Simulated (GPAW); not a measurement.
# SrMg (Fm-3m) in GPAW: a series of runs, part 2 of 2

GPAW 26.7.0.

## (4) Single point, PBE+D4

Contents of run.py:

```python
from ase.calculators.mixing import SumCalculator
from ase.dft.bandgap import bandgap
from ase.io import read, write
from ase.units import GPa
from dftd4.ase import DFTD4
from gpaw import GPAW, PW

atoms = read('SrMg.xyz')

calc = GPAW(mode=PW(800),
            xc='PBE',
            kpts={'size': (7, 7, 7), 'gamma': True},
            occupations={'name': 'methfessel-paxton', 'width': 0.2, 'order': 1},
            nbands=19,
            convergence={'density': 1e-05, 'energy': 1e-05},
            maxiter=150,
            txt='gpaw.txt')
atoms.calc = SumCalculator([calc, DFTD4(method='pbe')])
energy = atoms.get_potential_energy()
forces = atoms.get_forces()
stress = atoms.get_stress()
calc.write('gs.gpw')
write('result.traj', atoms)
print(f'Energy: {energy:.6f} eV')
print('Forces (eV/A):')
print(forces.round(4))
print('Stress (GPa):', (stress / GPa).round(3))
print('Fermi level:', round(calc.get_fermi_level(), 4), 'eV')
print(f'Gap: {bandgap(calc)[0]:.4f} eV, direct: {bandgap(calc, direct=True)[0]:.4f} eV')
```

Contents of SrMg.xyz:

```xyz
2
Lattice="0.0000000000 3.4995140000 3.4995140000 3.4995140000 0.0000000000 3.4995140000 3.4995140000 3.4995140000 0.0000000000" Properties=species:S:1:pos:R:3 pbc="T T T"
Sr     3.4995140000      3.4995140000      3.4995140000
Mg     0.0000000000      0.0000000000      0.0000000000
```

Potentials or basis: GPAW PAW data sets (gpaw-data 1.2.1), pw.

The run is started by

```bash
> OMP_NUM_THREADS=1 python run.py
```

gpaw.txt:

```text
__  _  _
 | _ |_)|_||  |
 |__||  | ||/\| - 26.7.0

Input parameters:
  mode=PW(ecut=800.0),
  convergence={'density': 1e-05, 'energy': 1e-05},
  kpts=MonkhorstPack(size=(7, 7, 7), gamma=True),
  maxiter=150,
  nbands=19,
  occupations=Occupations(name='methfessel-paxton', width=0.2, order=1),
  xc=XC(name='PBE')

Diagonalizing LCAO Hamiltonian
Converting LCAO to pw mode

                  Sr

       Mg

Atoms  # Å, Bohr magnetons
|   | symbol |        x |        y |        z |    initial magnetic moments |
|---|--------|----------|----------|----------|-----------------------------|
| 0 |     Sr | 3.499514 | 3.499514 | 3.499514 | ( 0.0000,  0.0000,  0.0000) |
| 1 |     Mg | 0.000000 | 0.000000 | 0.000000 | ( 0.0000,  0.0000,  0.0000) |

Unit cell  # Å
| periodic |        x |        y |        z |  lengths |    angles |
|----------|----------|----------|----------|----------|-----------|
|      yes | 0.000000 | 3.499514 | 3.499514 | 4.949060 | 60.000000 |
|      yes | 3.499514 | 0.000000 | 3.499514 | 4.949060 | 60.000000 |
|      yes | 3.499514 | 3.499514 | 0.000000 | 4.949060 | 60.000000 |

Number of symmetries: 48
[... 51 lines left out ...]

BZ-sampling:
  Number of BZ points: 343
  Number of IBZ points: 20

  Monkhorst-Pack size: [7, 7, 7]
  Monkhorst-Pack shift: [0, 0, 0]

K-points  # in reciprocal-cell coordinates
|     |                                coordinates |     weight |
|-----|--------------------------------------------|------------|
|   0 | (  0.00000000,   0.00000000,   0.00000000) | 0.00291545 |
|   1 | (  0.14285714,   0.14285714,   0.00000000) | 0.01749271 |
|   2 | (  0.14285714,   0.14285714,   0.14285714) | 0.02332362 |
|   3 | (  0.28571429,   0.14285714,   0.14285714) | 0.03498542 |
|   4 | (  0.28571429,   0.28571429,   0.00000000) | 0.01749271 |
|   5 | (  0.28571429,   0.28571429,   0.14285714) | 0.06997085 |
|   6 | (  0.28571429,   0.28571429,   0.28571429) | 0.02332362 |
|   7 | (  0.42857143,  -0.28571429,  -0.28571429) | 0.03498542 |
|   8 | (  0.42857143,   0.28571429,  -0.42857143) | 0.13994169 |
|   9 | (  0.42857143,   0.28571429,  -0.28571429) | 0.06997085 |
| ... |                                            |            |
|  19 | (  0.42857143,   0.42857143,   0.42857143) | 0.02332362 |

Plane wave coefficients: 4477
Cutoff: 800.0 eV

Spin-components: 1 (collinear spins)
Bands:           19
Projectors:      10
Spin-degeneracy: 2
Datatype:        complex128

Parallelization:
  kpt:    1
  domain: 1
  band:   1

Density:
  Valence electrons: 20.0
  Components: 1
  Grid points: [35 35 35]
  Charge: 0.0  # |e|

Potential:
  Grid points: [35 35 35]

species:
  Sr:
    name:    Strontium
    Z:       38.0
    valence: 10
    core:    28
    charge:  0.0  # [|e|]
    compensation charges:
      type: gauss
      rc: 0.40  # [Å]
      lmax: 2
    cutoffs:
      filter: 2.39  # [Å]
      core: 1.85  # [Å]
    projectors
    | kind |    occ | energy [eV] | rcut [Å] |
    |------|--------|-------------|----------|
    |   4s |  2.000 |     -40.883 |    1.291 |
    |   5s |  2.000 |      -3.525 |    1.291 |
    |   4p |  6.000 |     -22.826 |    1.291 |
    |    p |        |       4.386 |    1.291 |
    |    d |        |       0.000 |    1.254 |

    Using partial waves for Sr as LCAO basis

  Mg:
    name:    Magnesium
    Z:       12.0
    valence: 10
    core:    2
    charge:  0.0  # [|e|]
    compensation charges:
      type: gauss
      rc: 0.33  # [Å]
      lmax: 2
    cutoffs:
      filter: 1.86  # [Å]
      core: 0.54  # [Å]
    projectors
    | kind |    occ | energy [eV] | rcut [Å] |
    |------|--------|-------------|----------|
    |   2s |  2.000 |     -79.840 |    1.090 |
    |   3s |  2.000 |      -4.705 |    1.090 |
    |   2p |  6.000 |     -46.613 |    1.085 |
    |   3p |  0.000 |      -1.330 |    1.085 |
    |    d |        |       0.000 |    1.037 |

    Using partial waves for Mg as LCAO basis

Reference energy: -91946.414897  # eV

eigensolver:
  PPCG
  Converge bands: occupied
  niter=2

density mixing:
  MSR1-Mixer
  Pratt-step length: 0.05
  Maximum mixing coefficient: 0.75
  Old densities: 10
  SVD Regularization: 0.005
  Good broyden scale: 1.0
  Trust region scale: 1.0
  Backstep threshold: 4.0
  History deletion threshold: 6.0
  Fourier metric: weight=20.0, sigma=0.015

occupation numbers:
  Methfessel-Paxton:
    width: 0.2000  # eV
    order: 1

poisson solver:
  ecut: 6400.0  # eV

xc functional:
  name: PBE with 2 nearest neighbor stencil

convergence criteria:
- Maximum integral of absolute [dens]ity change: 1e-05 electrons / valence electron
- Maximum [total energy] change in last 3 cyles: 1e-05 eV / valence electron
- Maximum integral of absolute [eigenst]ate change: 4e-08 eV^2 / valence electron
maximum number of iterations: 150

SCF iterations
|iter     | |      energy | eigst |  dens |
|---------|-|-------------|-------|-------|
|iter:   1| |   -2.875757 | +0.14 |       |
|iter:   2| |   -2.900835 | -1.19 | -1.57 |
|iter:   3| |   -2.868713 | -2.22 | -1.61 |
|iter:   4| |   -2.864562 | -2.65 | -1.92 |
|iter:   5| |   -2.864824 | -3.82 | -2.39 |
|iter:   6| |   -2.864832 | -5.32 | -3.23 |
|iter:   7| |   -2.864837c| -6.45 | -3.74 |
|iter:   8| |   -2.864837c| -7.74c| -4.25 |
|iter:   9| |   -2.864837c| -7.84c| -5.36c|

Converged in 9 steps
Energy contributions relative to reference atoms: (reference = -91946.414897)

Energy contributions:
  Kinetic:          -2.853022
  Coulomb:           5.217936
  Zero:             -0.156515
  External:          0.000000
  Xc:               -5.070496
  Entropy:          -0.004110
  Spinorbit:         0.000000
  ----------------------------
  Free energy:      -2.866207
  Extrapolated:     -2.864837

dipole moment: (-10.119979, -10.119979, -10.119979)  # |e|*Ang

Fermi level: 2.795
Eigenvalues  # (at kpt = [0.000, 0.000, 0.000])
| band index |      eig [eV] | occ [0-2] |
|------------|---------------|-----------|
|          0 |       -73.583 |     2.000 |
|          1 |       -40.366 |     2.000 |
|          2 |       -40.366 |     2.000 |
|          3 |       -40.366 |     2.000 |
|          4 |       -33.547 |     2.000 |
|          5 |       -15.536 |     2.000 |
[... 9 lines left out ...]
|         15 |         6.489 |    -0.000 |
|         16 |         6.489 |    -0.000 |
|        ... |               |           |
|         18 |         9.334 |     0.000 |

No gap
No difference between direct/indirect transitions

Forces  # eV/Ang
|       x |        y |        z |
|---------|----------|----------|
| 0.00000 |  0.00000 |  0.00000 |  # Sr   0
| 0.00000 | -0.00000 | -0.00000 |  # Mg   1

Stress tensor  # eV/Ang^3
|         x |         y |         z |
|-----------|-----------|-----------|
| -0.001103 | -0.000000 | -0.000000 |
| -0.000000 | -0.001103 |  0.000000 |
| -0.000000 |  0.000000 | -0.001103 |

# Writing to gs.gpw (mode='')
```

stdout:

```text
Energy: -3.125036 eV
Forces (eV/A):
[[-0. -0.  0.]
 [ 0.  0. -0.]]
Stress (GPa): [0.302 0.302 0.302 0.    0.    0.   ]
Fermi level: 2.7948 eV
Gap: 0.0000 eV, direct: 0.0000 eV
```

Run time: 37 s. Hardware: 1 thread of Arm Neoverse V1, shared host; peak memory 0.23 GiB.

Results:

```
Free energy                : -3.1264 eV
Pressure                   : -0.3 GPa
Band gap on the k mesh     : none (metal or under the smearing width)
Dispersion energy per atom : -0.130 eV
```

Levels at points of the mesh, in eV from the Fermi level:
```
           k point  band 8  band 9  band 10  band 11  band 12  band 13
(0.00, 0.00, 0.00)  -18.33   -4.46     1.94     1.94     1.94     2.62
```

Caveat: this smearing can pin the Fermi level at a band edge; pairwise dispersion overbinds metals, which lowers pressure and volume.

## (5) The runs side by side

| task | level | potentials or basis | cell | smearing | smearing order | optimizer | fmax | max steps | target pressure | gap on the mesh (eV) | pressure (GPa) |
| --- | --- | --- | --- | --- | --- | --- | --- | --- | --- | --- | --- |
| single point | PBE | GPAW PAW data sets (gpaw-data 1.2.1), pw | as given | gaussian 0.1 eV | - | - | - | - | - | none | 0.2 |
| relaxation of cell and atoms | PBEsol+D3(BJ) | PAW data sets generated in the run's folder for this functional, pw | relaxed to -2 GPa | methfessel-paxton 0.1 eV | 1 | FIRE | 0.01 eV/Å | 100 | -2 GPa | none | -2.0 |
| single point | PBE+D4 | GPAW PAW data sets (gpaw-data 1.2.1), pw | as given | methfessel-paxton 0.2 eV | 1 | - | - | - | - | none | -0.3 |

Alike in all rows: no spin polarisation; k mesh 7 × 7 × 7; cutoff (eV) 800.

Caveats: this smearing can pin the Fermi level at a band edge (some runs); pairwise dispersion overbinds metals, which lowers pressure and volume (some runs); the real-space grid changes only in steps as the cell moves (some runs).

Absolute energies hang on the potentials; compare differences alone.
